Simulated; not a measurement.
TiOs under changes of volume

One of the cells (14.609 Å³/atom); the others are scaled copies at fixed shape and fractional positions:

```
CELL_PARAMETERS angstrom
3.08000 0.00000 0.00000
0.00000 3.08000 0.00000
0.00000 0.00000 3.08000
ATOMIC_POSITIONS crystal
Os 0.00000 0.00000 0.00000
Ti 0.50000 0.50000 0.50000
```

| Item | Value |
| --- | --- |
| Program | unnamed code |
| Functional | PBEsol |
| Potentials or basis | built-in PAW earlier set |
| Cutoff | 740 eV (not typed: the program's choice for these potentials) |
| k mesh | 9 × 9 × 9 |
| Occupations | fermi-dirac, width 0.05 eV |
| Spin | no spin polarisation |

```csv
volume (Å³/atom),energy over the lowest point (meV/atom),pressure (GPa)
13.733,23.89,13.0
14.025,6.37,6.5
14.317,0.00,0.7
14.609,3.52,-4.4
14.901,?,?
15.193,36.23,-13.2
15.486,63.73,-17.0
```

Problem. What does the run at 14.901 Å³/atom give?

Solution. Energy over the lowest point 15.89 meV/atom; pressure -9.0 GPa.

Worked out: A Birch-Murnaghan fit of order 3 (a polynomial in V^(-2/3)) to the other rows has its minimum at 14.35 Å³/atom with B0 = V·E''(V) = 264 GPa and B' = 4.6. It gives 15.92 meV/atom at 14.901 Å³/atom, against the run's 15.89, and -dE/dV = -9.1 GPa, against -9.0.

Energies are extrapolated to zero smearing.

Caveats: the PAW data sets come from PBE, with cores solved anew for the run's functional, which leaves a small shift of forces and pressure.

Timing: 7 timed runs behind this (PBEsol single point; inputs of 2 atoms) needed 1.5 to 2.1 s of wall time each (median 1.5 s), on 2 threads of Arm Neoverse V1. Launch command: `dft run input.yaml --threads 2 --pin off --max-ram 5632MiB --backend cpu --events-out ev --progress --plain --runs-dir out`. The hosts were shared with other jobs. The program was a development build.
